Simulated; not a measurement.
# C2H6FNSi: single points with varied inputs, part 2 of 2

Gaussian basis; the settings change from run to run.

## (8) B3LYP5/aug-pcseg-2

Options: the search for lower states set to off.

File in.yaml:

```yaml
crystal:
  periodic: [false, false, false]
  atoms:
    - {symbol: N, position_ang: [-1.868570, 0.456602, 1.026039]}
    - {symbol: C, position_ang: [-0.745502, -0.104363, 1.163165]}
    - {symbol: C, position_ang: [0.068292, -0.768558, 0.098959]}
    - {symbol: F, position_ang: [1.002195, -1.621492, 0.681521]}
    - {symbol: Si, position_ang: [1.001556, 0.525170, -0.957167]}
    - {symbol: H, position_ang: [-2.214628, 0.374507, 0.066843]}
    - {symbol: H, position_ang: [-0.266964, -0.085669, 2.147288]}
    - {symbol: H, position_ang: [-0.579373, -1.372792, -0.547509]}
    - {symbol: H, position_ang: [1.832535, 1.367042, -0.063068]}
    - {symbol: H, position_ang: [1.851724, -0.183189, -1.945119]}
    - {symbol: H, position_ang: [-0.015866, 1.355741, -1.650251]}
basis:
  gaussian: {orbitals: aug-pcseg-2}
hamiltonian: {xc: {name: B3LYP5}}
scf: {lower_state_search: off}
output: {forces: true}
```

Launch:

```
dft run in.yaml --threads 4 --pin off --events-out ev --progress --plain --max-ram 10444MiB
```

What it wrote:

```text
Functional definition: B3LYP5
  name "B3LYP5"
  cite "Stephens, Devlin, Chabalowski & Frisch, J. Phys. Chem. 98, 11623 (1994) doi:10.1021/j100096a001"
  cite "Becke, Phys. Rev. A 38, 3098 (1988) doi:10.1103/PhysRevA.38.3098"
  cite "Lee, Yang & Parr, Phys. Rev. B 37, 785 (1988) doi:10.1103/PhysRevB.37.785"
  cite "Vosko, Wilk & Nusair, Can. J. Phys. 58, 1200 (1980) doi:10.1139/p80-159"
  parameter a0 = 0.2
  parameter ax = 0.72
  parameter ac = 0.81
  exchange = (1 - a0 - ax)*slater_x + ax*b88_x + a0*exact_x
  correlation = (1 - ac)*vwn5_c + ac*lyp_c
these checks for a lower state are left out or cut short: stability, starts, cluster_reference, orbital_swaps, neighbouring_geometries, increment
1497 factors; their error is unknown
mean field evaluation 1: about -14246.7752 eV, gradient 5.9e1 eV
mean field evaluation 2: about -14238.3620 eV, gradient 8.1e1 eV
mean field evaluation 4: about -14253.9951 eV, gradient 8.1e0 eV
mean field evaluation 8: about -14254.1352 eV, gradient 1.7e-1 eV
mean field evaluation 16: about -14254.1523 eV, gradient 6.9e-3 eV
mean field -14254.15226844 eV, -523.8304340536 hartree, gradient 6.2e-6 eV, S^2 0.000000; 0 other end points of the search recorded, 0 dependent functions left out
the calculation of the forces begins
reference -14254.15259398 eV, -523.8304460171 hartree; 24, 24 occupied and 348, 348 virtual orbitals, 1497 factors
Total energy: -14254.15259398 eV, -523.8304460171 hartree
Atom 0 at    -1.868570     0.456602     1.026039 Å, force    -0.189604     0.068640    -0.070464 eV/Å
Atom 1 at    -0.745502    -0.104363     1.163165 Å, force     0.107917    -0.035355     0.269921 eV/Å
Atom 2 at     0.068292    -0.768558     0.098959 Å, force    -0.314995     0.157384    -0.298011 eV/Å
Atom 3 at     1.002195    -1.621492     0.681521 Å, force     0.323573    -0.326734     0.198416 eV/Å
Atom 4 at     1.001556     0.525170    -0.957167 Å, force     0.136055     0.137587    -0.158380 eV/Å
Atom 5 at    -2.214628     0.374507     0.066843 Å, force    -0.057132     0.029337     0.029314 eV/Å
Atom 6 at    -0.266964    -0.085669     2.147288 Å, force    -0.033327    -0.000957    -0.053358 eV/Å
Atom 7 at    -0.579373    -1.372792    -0.547509 Å, force     0.049204     0.016966     0.049485 eV/Å
Atom 8 at     1.832535     1.367042    -0.063068 Å, force    -0.042800    -0.044611    -0.053887 eV/Å
Atom 9 at     1.851724    -0.183189    -1.945119 Å, force    -0.043908     0.042672     0.052344 eV/Å
Atom 10 at    -0.015866     1.355741    -1.650251 Å, force     0.065017    -0.044931     0.034619 eV/Å
Dipole moment:     0.103074    -0.018837    -0.410582 e Å
Checks for a lower state left out: stability, starts, cluster_reference, orbital_swaps, neighbouring_geometries, increment
```

Run time: 8 s. Hardware: 4 threads of Arm Neoverse V2, shared host; peak memory 1.5 GiB.

Largest force 0.501 eV/Å, dipole 2.04 D.

## (9) wB97X-V/def2-SVP

Set apart from the defaults: a grid of angular degree 11.

in.yaml, as its differences from that of step 8:

```diff
@@ -15,5 +15,4 @@
 basis:
-  gaussian: {orbitals: aug-pcseg-2}
-hamiltonian: {xc: {name: B3LYP5}}
-scf: {lower_state_search: off}
+  gaussian: {orbitals: def2-SVP, final_grid: {core_spheres: 5, valence_spheres: 4, degree: 11}}
+hamiltonian: {xc: {name: wB97X-V}}
 output: {forces: true}
```

The command is unchanged.

What it wrote:

```text
Functional definition: wB97X-V
  name "wB97X-V"
  cite "Mardirossian & Head-Gordon, Phys. Chem. Chem. Phys. 16, 9904 (2014) doi:10.1039/C3CP54374A"
  cite "Becke, J. Chem. Phys. 107, 8554 (1997) doi:10.1063/1.475007"
  cite "Vydrov & Van Voorhis, J. Chem. Phys. 133, 244103 (2010) doi:10.1063/1.3521275"
  parameter omega = 0.3/bohr
  parameter cx = 0.167
  parameter cx1 = 0.603
  parameter cx2 = 1.194
  parameter css0 = 0.556
  parameter css1 = -0.257
  parameter cos0 = 1.219
  parameter cos1 = -1.850
  parameter b = 6.0
  parameter c = 0.01
  exchange = spin_sum(e_x_unif_sr(omega)*poly(b97_u_x, 1 - cx, cx1, cx2)) + cx*exact_x_sr(omega) + exact_x_lr(omega)
  correlation = spin_sum(e_c_pw_same_spin*poly(b97_u_same, css0, css1))
      + integral(e_c_pw_opposite_spin*poly(b97_u_opposite, cos0, cos1)) + vv10(b, c)
1038 factors; integrals over basis functions are off by at most 1.3e-3 eV
304 factors; integrals over basis functions are off by at most 8.6e-6 eV
mean field evaluation 1: about -14241.1807 eV, gradient 3.8e1 eV
mean field evaluation 2: about -14241.6051 eV, gradient 3.8e1 eV
mean field evaluation 4: about -14244.3404 eV, gradient 1.8e0 eV
mean field evaluation 8: about -14244.4830 eV, gradient 1.4e-1 eV
mean field evaluation 16: about -14244.4832 eV, gradient 2.7e-4 eV
mean field -14244.48316088 eV, -523.4751009050 hartree, gradient 7.6e-5 eV, S^2 0.000000; 0 other end points of the search recorded, 0 dependent functions left out
the calculation of the forces begins
reference -14244.48315999 eV, -523.4751008721 hartree; 24, 24 occupied and 80, 80 virtual orbitals, 1038 factors
Total energy: -14244.48315999 eV, -523.4751008721 hartree
Atom 0 at    -1.868570     0.456602     1.026039 Å, force    -0.238954     0.205000     0.236379 eV/Å
Atom 1 at    -0.745502    -0.104363     1.163165 Å, force    -0.130030    -0.015236    -0.002751 eV/Å
Atom 2 at     0.068292    -0.768558     0.098959 Å, force     0.363153    -0.108095    -0.005557 eV/Å
Atom 3 at     1.002195    -1.621492     0.681521 Å, force     0.013597     0.158126     0.014379 eV/Å
Atom 4 at     1.001556     0.525170    -0.957167 Å, force     0.075974    -0.069422     0.003734 eV/Å
Atom 5 at    -2.214628     0.374507     0.066843 Å, force    -0.122502    -0.000496    -0.239704 eV/Å
Atom 6 at    -0.266964    -0.085669     2.147288 Å, force     0.224685    -0.052126     0.273946 eV/Å
Atom 7 at    -0.579373    -1.372792    -0.547509 Å, force    -0.233221    -0.208964    -0.228145 eV/Å
Atom 8 at     1.832535     1.367042    -0.063068 Å, force     0.059918     0.052962     0.058791 eV/Å
Atom 9 at     1.851724    -0.183189    -1.945119 Å, force     0.054767    -0.034077    -0.052805 eV/Å
Atom 10 at    -0.015866     1.355741    -1.650251 Å, force    -0.067388     0.072330    -0.058265 eV/Å
Dipole moment:     0.075691    -0.015038    -0.417625 e Å
```

Run time: 2.5 s. Hardware: 4 threads of Arm Neoverse V2, shared host.

Largest force 0.394 eV/Å, dipole 2.04 D.

## (10) B2PLYP/6-31G*

This run has atoms shaken by 0.15 Å.

File in.yaml:

```yaml
crystal:
  periodic: [false, false, false]
  atoms:
    - {symbol: N, position_ang: [-1.904601, 0.472755, 0.789921]}
    - {symbol: C, position_ang: [-0.701245, -0.252994, 0.895361]}
    - {symbol: C, position_ang: [0.178146, -0.595015, 0.064418]}
    - {symbol: F, position_ang: [0.966461, -1.687269, 0.532725]}
    - {symbol: Si, position_ang: [0.646806, 0.402706, -0.981313]}
    - {symbol: H, position_ang: [-2.308779, 0.576124, 0.191070]}
    - {symbol: H, position_ang: [-0.314415, 0.074788, 2.239862]}
    - {symbol: H, position_ang: [-0.468596, -1.290943, -0.151447]}
    - {symbol: H, position_ang: [2.031307, 1.156376, -0.179063]}
    - {symbol: H, position_ang: [1.713175, -0.327220, -1.918825]}
    - {symbol: H, position_ang: [0.042444, 1.516224, -1.802419]}
basis:
  gaussian: {orbitals: "6-31G*"}
hamiltonian: {xc: {name: B2PLYP}}
output: {forces: true}
```

The command is unchanged.

What it wrote:

```text
Functional definition: B2PLYP
  name "B2PLYP"
  cite "Grimme, J. Chem. Phys. 124, 034108 (2006) doi:10.1063/1.2148954"
  cite "Becke, Phys. Rev. A 38, 3098 (1988) doi:10.1103/PhysRevA.38.3098"
  cite "Lee, Yang & Parr, Phys. Rev. B 37, 785 (1988) doi:10.1103/PhysRevB.37.785"
  parameter a = 0.53
  parameter c = 0.27
  exchange = (1 - a)*b88_x + a*exact_x
  correlation = (1 - c)*lyp_c + c*(mp2_os + mp2_ss)
908 factors; integrals over basis functions are off by at most 7.6e-4 eV
mean field evaluation 1: about -14219.9588 eV, gradient 5.0e1 eV
mean field evaluation 2: about -14220.0101 eV, gradient 5.0e1 eV
mean field evaluation 4: about -14225.0738 eV, gradient 1.3e1 eV
mean field evaluation 8: about -14225.4888 eV, gradient 7.3e-1 eV
mean field evaluation 16: about -14225.4909 eV, gradient 1.5e-4 eV
mean field -14225.49091427 eV, -522.7771487155 hartree, gradient 8.2e-6 eV, S^2 0.000000; 0 other end points of the search recorded, 0 dependent functions left out
9 core orbitals not correlated: weight in the atoms' cores, before any rotation towards them, 1.000 or more for the frozen orbitals, at most 0.000 for the correlated occupied ones
reference -14225.49106223 eV, -522.7771541529 hartree; 15, 15 occupied and 67, 67 virtual orbitals, 908 factors
second order -23.53203507 eV of doubles, -0.00000000 eV of singles
the calculation of the forces begins
Total energy: -14231.84471170 eV, -523.0106464642 hartree
Atom 0 at    -1.904601     0.472755     0.789921 Å, force    23.828653    -8.101458    30.341548 eV/Å
Atom 1 at    -0.701245    -0.252994     0.895361 Å, force   -11.628926    10.928213    13.777929 eV/Å
Atom 2 at     0.178146    -0.595015     0.064418 Å, force     2.960157   -11.540568     4.136846 eV/Å
Atom 3 at     0.966461    -1.687269     0.532725 Å, force     2.384150     0.520104     0.824406 eV/Å
Atom 4 at     0.646806     0.402706    -0.981313 Å, force    11.221274    10.718564   -10.977602 eV/Å
Atom 5 at    -2.308779     0.576124     0.191070 Å, force   -18.822252     4.381700   -30.127557 eV/Å
Atom 6 at    -0.314415     0.074788     2.239862 Å, force    -0.748920    -1.779737    -3.911776 eV/Å
Atom 7 at    -0.468596    -1.290943    -0.151447 Å, force    -4.614628    -4.117573    -4.341856 eV/Å
Atom 8 at     2.031307     1.156376    -0.179063 Å, force    -2.405651    -0.713336    -0.862801 eV/Å
Atom 9 at     1.713175    -0.327220    -1.918825 Å, force    -1.574487     0.458754     0.428477 eV/Å
Atom 10 at     0.042444     1.516224    -1.802419 Å, force    -0.599371    -0.754663     0.712386 eV/Å
Dipole moment:    -0.345316    -0.118577    -0.362484 e Å
```

It took 3.4 s on 4 threads of Arm Neoverse V2, shared host.

Largest force 39.421 eV/Å, dipole 2.47 D.

## (11) The runs in one table

```tsv
level	charge	multiplicity	geometry	functions	energy (eV)	time
PBEsol/def2-TZVP	0	1	relaxed	197	-14208.941	0.95 s
wPBEh/6-31G*	0	1	relaxed	91	-14245.109	1.4 s
BHLYP/6-31G	-1	2	scaled	61	-14238.767	3.7 s
HSE06/pcseg-2	-1	2	relaxed, point charge	238	-14248.748	5.5 s
r2SCANh/pcseg-2	0	1	relaxed	238	-14272.491	5.5 s
PBE-QIDH/cc-pVTZ	0	1	shaken	238	-14243.939	19 s
B3LYP5/aug-pcseg-2	0	1	relaxed	372	-14254.153	8 s
wB97X-V/def2-SVP	0	1	relaxed	104	-14244.483	2.5 s
B2PLYP/6-31G*	0	1	shaken	91	-14231.845	3.4 s
```

## (12) Summary of results

This closing draws on all 2 parts.

| quantity | value |
| --- | --- |
| runs | 9 |
| quickest | PBEsol/def2-TZVP, 0.95 s |
| slowest | PBE-QIDH/cc-pVTZ, 19 s |
| spread of total energies, same state and geometry | 63.6 eV |
| dipole, same state and geometry | 1.99 to 2.07 D |

PBE-QIDH/cc-pVTZ took 20 times as long as PBEsol/def2-TZVP. The jobs differ in tasks and options as well as level. Total energies at one charge and spin differ by 64 eV between levels, so only differences within one level mean anything. Some of these runs are scalar-relativistic and others not, which shifts the totals of all-electron atoms past neon by several eV an atom and more; core potentials, where a basis has them, take the core out of the total altogether. At the PBE0-D4/def2-TZVP geometry and in the same state, the sound runs without point charges leave forces up to 0.52 eV/Å (wPBEh/6-31G*), against 39.4 eV/Å where the atoms were moved. At that geometry and state the dipole changes by 4 % between the lowest and highest value.
